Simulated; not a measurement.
# C2H3FOSi: single points with varied inputs

How do the results and run time of C2H3FOSi respond when the settings are drawn wide?

Method: the settings change from run to run; program: unnamed code, Gaussian basis.

### Step 1. The geometry

An earlier PBE0-D4 in a triple-zeta def2 set relaxation fixed the geometry.

8 atoms, charge 0, spin multiplicity 1.

Atoms are counted from 1 here; the program's logs count them from 0.

Bond lengths: C1–C2 1.198 Å, C1–H6 1.062 Å, C2–O3 1.294 Å, O3–Si4 1.667 Å, Si4–F5 1.582 Å, Si4–H7 1.474 Å, Si4–H8 1.474 Å. Angles: C2–C1–H6 179.2°, C1–C2–O3 179.3°, C2–O3–Si4 121.6°, O3–Si4–F5 104.0°, O3–Si4–H7 109.5°, O3–Si4–H8 109.5°, F5–Si4–H7 109.6°, F5–Si4–H8 109.6°, H7–Si4–H8 114.1°.

### Step 2. BHLYP/aug-pcseg-2

This run has D3(BJ) dispersion, high accuracy.

Contents of in.yaml:

```yaml
crystal:
  periodic: [false, false, false]
  atoms:
    - {symbol: C, position_ang: [-0.752930, 1.860751, 1.076777]}
    - {symbol: C, position_ang: [-0.774154, 0.779884, 0.560221]}
    - {symbol: O, position_ang: [-0.811514, -0.388658, 0.005206]}
    - {symbol: Si, position_ang: [0.551309, -1.084683, -0.655726]}
    - {symbol: F, position_ang: [0.042187, -2.477449, -1.206374]}
    - {symbol: H, position_ang: [-0.748769, 2.818002, 1.537744]}
    - {symbol: H, position_ang: [1.552922, -1.308398, 0.402960]}
    - {symbol: H, position_ang: [1.033048, -0.256646, -1.776608]}
basis:
  gaussian: {orbitals: aug-pcseg-2}
hamiltonian: {xc: {name: BHLYP}, dispersion: d3bj}
accuracy: high
```

Launch:

```
> dft run in.yaml --threads 2 --pin off --events-out ev --progress --plain --max-ram 4352MiB
```

Output:

```text
Functional definition: BHLYP
  name "BHLYP"
  cite "Becke, J. Chem. Phys. 98, 1372 (1993) doi:10.1063/1.464304"
  cite "Becke, Phys. Rev. A 38, 3098 (1988) doi:10.1103/PhysRevA.38.3098"
  cite "Lee, Yang & Parr, Phys. Rev. B 37, 785 (1988) doi:10.1103/PhysRevB.37.785"
  parameter a = 0.5
  exchange = (1 - a)*b88_x + a*exact_x
  correlation = lyp_c
4572 factors; integrals over basis functions are off by at most 3.6e-9 eV
mean field evaluation 1: about -14759.6755 eV, gradient 5.2e1 eV
mean field evaluation 2: about -14760.7022 eV, gradient 4.8e1 eV
mean field evaluation 4: about -14764.5777 eV, gradient 2.0e0 eV
mean field evaluation 8: about -14764.6817 eV, gradient 2.7e-1 eV
mean field evaluation 16: about -14764.6818 eV, gradient 1.0e-4 eV
mean field -14764.68182209 eV, -542.5920491011 hartree, gradient 1.4e-8 eV, S^2 0.000000; 0 other end points of the search recorded, 0 dependent functions left out
reference -14764.68185748 eV, -542.5920504015 hartree; 23, 23 occupied and 280, 280 virtual orbitals, 4572 factors
Total energy: -14764.88593518 eV, -542.5995501186 hartree
```

Run time: 2 min. Hardware: 2 threads of Intel Xeon at 2.50GHz, shared host; peak memory 2.7 GiB.

### Step 3. SPW92/6-31G*

Options: atoms shaken by 0.15 Å, the search for lower states set to full.

Contents of in.yaml:

```yaml
crystal:
  periodic: [false, false, false]
  atoms:
    - {symbol: C, position_ang: [-0.935790, 1.798748, 1.197378]}
    - {symbol: C, position_ang: [-0.932088, 0.546012, 0.615707]}
    - {symbol: O, position_ang: [-0.623644, -0.344192, 0.368936]}
    - {symbol: Si, position_ang: [0.673341, -0.735116, -0.552291]}
    - {symbol: F, position_ang: [-0.098731, -2.445634, -1.119215]}
    - {symbol: H, position_ang: [-0.543107, 2.868954, 1.253270]}
    - {symbol: H, position_ang: [1.619852, -1.278226, 0.604046]}
    - {symbol: H, position_ang: [1.313466, 0.040805, -1.777300]}
basis:
  gaussian: {orbitals: "6-31G*"}
hamiltonian: {xc: {name: SPW92}}
scf: {lower_state_search: full}
```

Same command.

Output:

```text
Functional definition: SPW92
  name "SPW92"
  cite "Dirac, Proc. Camb. Phil. Soc. 26, 376 (1930) doi:10.1017/S0305004100016108"
  cite "Slater, Phys. Rev. 81, 385 (1951) doi:10.1103/PhysRev.81.385"
  cite "Perdew & Wang, Phys. Rev. B 45, 13244 (1992) doi:10.1103/PhysRevB.45.13244"
  exchange = slater_x
  correlation = pw_c
923 factors; their error is unknown
mean field evaluation 1: about -14661.7027 eV, gradient 6.5e1 eV
mean field evaluation 2: about -14560.4319 eV, gradient 1.6e2 eV
mean field evaluation 4: about -14667.2789 eV, gradient 3.9e1 eV
mean field evaluation 8: about -14670.8699 eV, gradient 1.3e0 eV
mean field evaluation 16: about -14670.8070 eV, gradient 2.5e-4 eV
mean field evaluation 32: about -14631.0521 eV, gradient 7.7e1 eV
mean field -14670.80704622 eV, -539.1422147184 hartree, gradient 7.0e-5 eV, S^2 0.000000; 1 other end points of the search recorded, 0 dependent functions left out
reference -14670.80707832 eV, -539.1422158980 hartree; 23, 23 occupied and 62, 62 virtual orbitals, 923 factors
Total energy: -14670.80707832 eV, -539.1422158980 hartree
```

Run time: 3.1 s. Hardware: 2 threads of Intel Xeon at 2.50GHz, shared host; peak memory 0.42 GiB.

### Step 4. BHLYP/pcseg-2

Options: charge -1, multiplicity 2, high accuracy.

Contents of in.yaml:

```yaml
crystal:
  periodic: [false, false, false]
  atoms:
    - {symbol: C, position_ang: [-0.752930, 1.860751, 1.076777]}
    - {symbol: C, position_ang: [-0.774154, 0.779884, 0.560221]}
    - {symbol: O, position_ang: [-0.811514, -0.388658, 0.005206]}
    - {symbol: Si, position_ang: [0.551309, -1.084683, -0.655726]}
    - {symbol: F, position_ang: [0.042187, -2.477449, -1.206374]}
    - {symbol: H, position_ang: [-0.748769, 2.818002, 1.537744]}
    - {symbol: H, position_ang: [1.552922, -1.308398, 0.402960]}
    - {symbol: H, position_ang: [1.033048, -0.256646, -1.776608]}
basis:
  gaussian: {orbitals: pcseg-2}
total_charge: -1
magnetization: {spin_polarized: true, initial_magnetization: 1}
hamiltonian: {xc: {name: BHLYP}}
accuracy: high
```

Launched as before.

Output (excerpt; [...] marks lines left out):

```text
Functional definition: BHLYP
  name "BHLYP"
  cite "Becke, J. Chem. Phys. 98, 1372 (1993) doi:10.1063/1.464304"
  cite "Becke, Phys. Rev. A 38, 3098 (1988) doi:10.1103/PhysRevA.38.3098"
  cite "Lee, Yang & Parr, Phys. Rev. B 37, 785 (1988) doi:10.1103/PhysRevB.37.785"
[...]
3400 factors; integrals over basis functions are off by at most 1.6e-8 eV
[...]
mean field -14763.00123173 eV, -542.5302885443 hartree, gradient 6.8e-8 eV, S^2 0.751580; 6 other end points of the search recorded, 0 dependent functions left out
reference -14763.00125919 eV, -542.5302895534 hartree; 24, 23 occupied and 172, 173 virtual orbitals, 3400 factors
Total energy: -14763.00125919 eV, -542.5302895534 hartree
```

Wall time 1.7 min (2 threads of Intel Xeon at 2.50GHz, shared host); peak memory 1.2 GiB.

⟨S²⟩ 0.752.

### Step 5. BHLYP/6-31G

Set apart from the defaults: density fitting with cc-pVTZ-jkfit, D3(BJ) with three-body dispersion.

in.yaml, as its differences from that of step 4:

```diff
@@ -12,6 +12,4 @@
 basis:
-  gaussian: {orbitals: pcseg-2}
-total_charge: -1
-magnetization: {spin_polarized: true, initial_magnetization: 1}
-hamiltonian: {xc: {name: BHLYP}}
-accuracy: high
+  gaussian: {orbitals: 6-31G, fitting: {mean_field: cc-pVTZ-jkfit}}
+hamiltonian: {xc: {name: BHLYP}, dispersion: d3bjatm}
+output: {forces: true}
```

Launched as before.

Output (excerpt; [...] marks lines left out):

```text
Functional definition: BHLYP
  name "BHLYP"
  cite "Becke, J. Chem. Phys. 98, 1372 (1993) doi:10.1063/1.464304"
  cite "Becke, Phys. Rev. A 38, 3098 (1988) doi:10.1103/PhysRevA.38.3098"
  cite "Lee, Yang & Parr, Phys. Rev. B 37, 785 (1988) doi:10.1103/PhysRevB.37.785"
[...]
527 factors; integrals over basis functions are off by at most 5.2e-3 eV
[...]
mean field -14756.36180204 eV, -542.2862940036 hartree, gradient 1.4e-5 eV, S^2 0.000000; 0 other end points of the search recorded, 0 dependent functions left out
[...]
reference -14756.36196129 eV, -542.2862998562 hartree; 23, 23 occupied and 32, 32 virtual orbitals, 527 factors
Total energy: -14756.56604108 eV, -542.2937996499 hartree
Atom 0 at    -0.752930     1.860751     1.076777 Å, force    -0.053138     0.304647     0.159681 eV/Å
Atom 1 at    -0.774154     0.779884     0.560221 Å, force    -0.377830     1.102530     0.622202 eV/Å
Atom 2 at    -0.811514    -0.388658     0.005206 Å, force    -1.144810     0.204403     0.371675 eV/Å
Atom 3 at     0.551309    -1.084683    -0.655726 Å, force     2.517181     1.602289     0.172755 eV/Å
Atom 4 at     0.042187    -2.477449    -1.206374 Å, force    -1.036243    -3.011974    -1.206267 eV/Å
Atom 5 at    -0.748769     2.818002     1.537744 Å, force     0.023915    -0.320179    -0.160217 eV/Å
Atom 6 at     1.552922    -1.308398     0.402960 Å, force     0.055498     0.018606     0.104089 eV/Å
Atom 7 at     1.033048    -0.256646    -1.776608 Å, force     0.015426     0.099678    -0.063917 eV/Å
Dipole moment:     0.546441     0.312042     0.020244 e Å
```

Run time: 1.8 s. Hardware: 2 threads of Intel Xeon at 2.50GHz, shared host; peak memory 0.42 GiB.

Largest force 3.406 eV/Å, dipole 3.02 D.

### Step 6. revPBE/cc-pVDZ

This run has charge -1, multiplicity 2.

in.yaml, as its differences from that of step 5:

```diff
@@ -12,4 +12,6 @@
 basis:
-  gaussian: {orbitals: 6-31G, fitting: {mean_field: cc-pVTZ-jkfit}}
-hamiltonian: {xc: {name: BHLYP}, dispersion: d3bjatm}
+  gaussian: {orbitals: cc-pVDZ}
+total_charge: -1
+magnetization: {spin_polarized: true, initial_magnetization: 1}
+hamiltonian: {xc: {name: revPBE}}
 output: {forces: true}
```

The command is unchanged.

Output (excerpt; [...] marks lines left out):

```text
Functional definition: revPBE
  name "revPBE"
  cite "Zhang & Yang, Phys. Rev. Lett. 80, 890 (1998) doi:10.1103/PhysRevLett.80.890"
  cite "Perdew, Burke & Ernzerhof, Phys. Rev. Lett. 77, 3865 (1996) doi:10.1103/PhysRevLett.77.3865"
[...]
1043 factors; their error is unknown
[...]
mean field -14757.93979194 eV, -542.3442840631 hartree, gradient 7.2e-6 eV, S^2 0.752309; 6 other end points of the search recorded, 0 dependent functions left out
[...]
reference -14757.93984413 eV, -542.3442859809 hartree; 24, 23 occupied and 65, 66 virtual orbitals, 1043 factors
Total energy: -14757.93984413 eV, -542.3442859809 hartree
Atom 0 at    -0.752930     1.860751     1.076777 Å, force    -0.291848     2.904352     1.471219 eV/Å
Atom 1 at    -0.774154     0.779884     0.560221 Å, force     0.784145    -3.093955    -1.680122 eV/Å
Atom 2 at    -0.811514    -0.388658     0.005206 Å, force    -4.527645     0.130790     1.143032 eV/Å
Atom 3 at     0.551309    -1.084683    -0.655726 Å, force     6.355946     3.075533    -0.031926 eV/Å
Atom 4 at     0.042187    -2.477449    -1.206374 Å, force    -2.824207    -3.607252    -1.067063 eV/Å
Atom 5 at    -0.748769     2.818002     1.537744 Å, force    -0.075198     0.559924     0.288145 eV/Å
Atom 6 at     1.552922    -1.308398     0.402960 Å, force     0.407615    -0.223850     0.433965 eV/Å
Atom 7 at     1.033048    -0.256646    -1.776608 Å, force     0.171190     0.254457    -0.557249 eV/Å
Dipole moment:    -0.430314     0.069536     0.136198 e Å
```

It took 11 s on 2 threads of Intel Xeon at 2.50GHz, shared host; peak memory 0.42 GiB.

Largest force 7.061 eV/Å, ⟨S²⟩ 0.752.

### Step 7. r2SCAN0/def2-TZVPD

This run has charge +1, multiplicity 2, atoms shaken by 0.03 Å.

Contents of in.yaml:

```yaml
crystal:
  periodic: [false, false, false]
  atoms:
    - {symbol: C, position_ang: [-0.775289, 1.822585, 1.061245]}
    - {symbol: C, position_ang: [-0.792067, 0.837873, 0.570788]}
    - {symbol: O, position_ang: [-0.831595, -0.417100, 0.012759]}
    - {symbol: Si, position_ang: [0.546423, -1.075007, -0.648018]}
    - {symbol: F, position_ang: [0.024494, -2.516832, -1.252050]}
    - {symbol: H, position_ang: [-0.645905, 2.791319, 1.577012]}
    - {symbol: H, position_ang: [1.598378, -1.319610, 0.403418]}
    - {symbol: H, position_ang: [1.028036, -0.262856, -1.787425]}
basis:
  gaussian: {orbitals: def2-TZVPD}
total_charge: 1
magnetization: {spin_polarized: true, initial_magnetization: 1}
hamiltonian: {xc: {name: r2SCAN0}}
```

Launched as before.

Output (excerpt; [...] marks lines left out):

```text
Functional definition: r2SCAN0
  name "r2SCAN0"
  cite "Bursch, Neugebauer, Ehlert & Grimme, J. Chem. Phys. 156, 134105 (2022) doi:10.1063/5.0086040"
  cite "Furness, Kaplan, Ning, Perdew & Sun, J. Phys. Chem. Lett. 11, 8208 (2020) doi:10.1021/acs.jpclett.0c02405"
  cite "Furness, Kaplan, Ning, Perdew & Sun, J. Phys. Chem. Lett. 11, 9248 (2020) doi:10.1021/acs.jpclett.0c03077"
  parent r2scan
[...]
1178 factors; their error is unknown
[...]
mean field -14751.06019622 eV, -542.0914635832 hartree, gradient 1.4e-5 eV, S^2 0.761315; 2 other end points of the search recorded, 0 dependent functions left out
reference -14751.06021126 eV, -542.0914641360 hartree; 23, 22 occupied and 201, 202 virtual orbitals, 1178 factors
Total energy: -14751.06021126 eV, -542.0914641360 hartree
```

Run time: 69 s. Hardware: 2 threads of Intel Xeon at 2.50GHz, shared host; peak memory 0.95 GiB.

⟨S²⟩ 0.761.

### Step 8. r2SCAN50/aug-cc-pVTZ

Options: D3(BJ) with three-body dispersion, high accuracy.

Contents of in.yaml:

```yaml
crystal:
  periodic: [false, false, false]
  atoms:
    - {symbol: C, position_ang: [-0.752930, 1.860751, 1.076777]}
    - {symbol: C, position_ang: [-0.774154, 0.779884, 0.560221]}
    - {symbol: O, position_ang: [-0.811514, -0.388658, 0.005206]}
    - {symbol: Si, position_ang: [0.551309, -1.084683, -0.655726]}
    - {symbol: F, position_ang: [0.042187, -2.477449, -1.206374]}
    - {symbol: H, position_ang: [-0.748769, 2.818002, 1.537744]}
    - {symbol: H, position_ang: [1.552922, -1.308398, 0.402960]}
    - {symbol: H, position_ang: [1.033048, -0.256646, -1.776608]}
basis:
  gaussian: {orbitals: aug-cc-pVTZ}
hamiltonian: {xc: {name: r2SCAN50}, dispersion: d3bjatm}
accuracy: high
output: {forces: true}
```

The command is unchanged.

Output (excerpt; [...] marks lines left out):

```text
Functional definition: r2SCAN50
  name "r2SCAN50"
  cite "Bursch, Neugebauer, Ehlert & Grimme, J. Chem. Phys. 156, 134105 (2022) doi:10.1063/5.0086040"
  cite "Furness, Kaplan, Ning, Perdew & Sun, J. Phys. Chem. Lett. 11, 8208 (2020) doi:10.1021/acs.jpclett.0c02405"
  cite "Furness, Kaplan, Ning, Perdew & Sun, J. Phys. Chem. Lett. 11, 9248 (2020) doi:10.1021/acs.jpclett.0c03077"
  parent r2scan
[...]
4517 factors; integrals over basis functions are off by at most 3.2e-9 eV
[...]
mean field -14761.37777195 eV, -542.4706274981 hartree, gradient 3.6e-8 eV, S^2 0.000000; 0 other end points of the search recorded, 0 dependent functions left out
[...]
reference -14761.37777327 eV, -542.4706275465 hartree; 23, 23 occupied and 280, 280 virtual orbitals, 4517 factors
Total energy: -14761.42959354 eV, -542.4725319063 hartree
Atom 0 at    -0.752930     1.860751     1.076777 Å, force    -0.011653    -0.982646    -0.471447 eV/Å
Atom 1 at    -0.774154     0.779884     0.560221 Å, force     0.005021     0.723437     0.347939 eV/Å
Atom 2 at    -0.811514    -0.388658     0.005206 Å, force     0.307528     0.389123     0.114439 eV/Å
Atom 3 at     0.551309    -1.084683    -0.655726 Å, force    -0.201251    -0.113567    -0.006812 eV/Å
Atom 4 at     0.042187    -2.477449    -1.206374 Å, force     0.123615     0.410259     0.168490 eV/Å
Atom 5 at    -0.748769     2.818002     1.537744 Å, force     0.000466    -0.335006    -0.161781 eV/Å
Atom 6 at     1.552922    -1.308398     0.402960 Å, force    -0.150745     0.032862    -0.158432 eV/Å
Atom 7 at     1.033048    -0.256646    -1.776608 Å, force    -0.072982    -0.124462     0.167604 eV/Å
Dipole moment:     0.337183     0.122110    -0.021500 e Å
```

Wall time 1.9 min (2 threads of Intel Xeon at 2.50GHz, shared host); peak memory 2.8 GiB.

Largest force 1.090 eV/Å, dipole 1.73 D.

### Step 9. CCSD/6-31G*

This run has atoms shaken by 0.08 Å, correlated electrons set to outside_noble_gas, the search for lower states set to light.

Contents of in.yaml:

```yaml
crystal:
  periodic: [false, false, false]
  atoms:
    - {symbol: C, position_ang: [-0.796938, 1.855237, 1.020761]}
    - {symbol: C, position_ang: [-0.854653, 0.793452, 0.518536]}
    - {symbol: O, position_ang: [-0.734729, -0.379190, -0.071523]}
    - {symbol: Si, position_ang: [0.480675, -1.151038, -0.558741]}
    - {symbol: F, position_ang: [0.061838, -2.356699, -1.120465]}
    - {symbol: H, position_ang: [-0.825220, 2.784847, 1.461396]}
    - {symbol: H, position_ang: [1.635936, -1.270252, 0.406787]}
    - {symbol: H, position_ang: [0.966415, -0.170204, -1.775395]}
basis:
  gaussian: {orbitals: "6-31G*"}
hamiltonian: {xc: {name: HF}}
correlation: {method: ccsd, electrons: outside_noble_gas}
scf: {lower_state_search: light}
```

Same command.

Output (excerpt; [...] marks lines left out):

```text
Functional definition: HF
  name "HF"
  cite "Fock, Z. Phys. 61, 126 (1930) doi:10.1007/BF01340294"
  parent pbe
[...]
799 factors; integrals over basis functions are off by at most 7.8e-4 eV
[...]
mean field -14711.67730983 eV, -540.6441692033 hartree, gradient 1.9e-6 eV, S^2 0.000000; 0 other end points of the search recorded, 0 dependent functions left out
9 core orbitals not correlated: weight in the atoms' cores, before any rotation towards them, 1.000 or more for the frozen orbitals, at most 0.000 for the correlated occupied ones
reference -14711.67730983 eV, -540.6441692033 hartree; 14, 14 occupied and 62, 62 virtual orbitals, 799 factors
second order -17.88657844 eV of doubles, -0.00000000 eV of singles
cycle   1  -17.98219134 eV  change   -9.6e-2 eV  update   1.0e-1
[...]
cycle   9  -18.59989141 eV  change   -1.7e-5 eV  update   1.4e-5
Total energy: -14730.27720124 eV, -541.3277026050 hartree
```

Run time: 5.5 s. Hardware: 2 threads of Intel Xeon at 2.50GHz, shared host; peak memory 0.42 GiB.

T1 0.012.

### Step 10. B97/ANO-RCC-VTZP

Contents of in.yaml:

```yaml
crystal:
  periodic: [false, false, false]
  atoms:
    - {symbol: C, position_ang: [-0.752930, 1.860751, 1.076777]}
    - {symbol: C, position_ang: [-0.774154, 0.779884, 0.560221]}
    - {symbol: O, position_ang: [-0.811514, -0.388658, 0.005206]}
    - {symbol: Si, position_ang: [0.551309, -1.084683, -0.655726]}
    - {symbol: F, position_ang: [0.042187, -2.477449, -1.206374]}
    - {symbol: H, position_ang: [-0.748769, 2.818002, 1.537744]}
    - {symbol: H, position_ang: [1.552922, -1.308398, 0.402960]}
    - {symbol: H, position_ang: [1.033048, -0.256646, -1.776608]}
basis:
  gaussian: {orbitals: ANO-RCC-VTZP}
hamiltonian: {xc: {name: B97}}
```

The command is unchanged.

Output (excerpt; [...] marks lines left out):

```text
Functional definition: B97
  name "B97"
  cite "Becke, J. Chem. Phys. 107, 8554 (1997) doi:10.1063/1.475007"
[...]
      + integral(e_c_pw_opposite_spin*poly(b97_u_opposite, cos0, cos1, cos2))
1372 factors; their error is unknown
[...]
mean field -14785.72715056 eV, -543.3654506571 hartree, gradient 1.6e-5 eV, S^2 0.000000; 0 other end points of the search recorded, 0 dependent functions left out
reference -14785.72718993 eV, -543.3654521043 hartree; 23, 23 occupied and 173, 173 virtual orbitals, 1372 factors
Total energy: -14785.72718993 eV, -543.3654521043 hartree
Relativity: scalar
```

Run time: 16 s. Hardware: 2 threads of Intel Xeon at 2.50GHz, shared host; peak memory 0.46 GiB.

### Step 11. The runs in one table

```
               level  charge  multiplicity  geometry  functions  energy (eV)     time
   BHLYP/aug-pcseg-2       0             1   relaxed        303   -14764.886    2 min
        SPW92/6-31G*       0             1    shaken         85   -14670.807    3.1 s
       BHLYP/pcseg-2      -1             2   relaxed        196   -14763.001  1.7 min
         BHLYP/6-31G       0             1   relaxed         55   -14756.566    1.8 s
      revPBE/cc-pVDZ      -1             2   relaxed         89   -14757.940     11 s
  r2SCAN0/def2-TZVPD       1             2    shaken        224   -14751.060     69 s
r2SCAN50/aug-cc-pVTZ       0             1   relaxed        303   -14761.430  1.9 min
         CCSD/6-31G*       0             1    shaken         85   -14730.277    5.5 s
    B97/ANO-RCC-VTZP       0             1   relaxed        196   -14785.727     16 s
```

### Step 12. Summary of results

| quantity | value |
| --- | --- |
| runs | 9 |
| quickest | BHLYP/6-31G, 1.8 s |
| slowest | BHLYP/aug-pcseg-2, 2 min |
| spread of total energies, same state and geometry | 29.2 eV |
| dipole, same state and geometry | 1.73 to 3.02 D |

What this shows: BHLYP/aug-pcseg-2 took 67 times as long as BHLYP/6-31G. The jobs differ in tasks and options as well as level. Total energies at one charge and spin differ by 29 eV between levels, so only differences within one level mean anything. Some of these runs are scalar-relativistic and others not, which shifts the totals of all-electron atoms past neon by eV; core potentials, where a basis has them, take the core out of the total altogether. At the PBE0-D4/def2-TZVP geometry and in the same state, runs without warnings or point charges leave forces up to 3.41 eV/Å (BHLYP/6-31G).
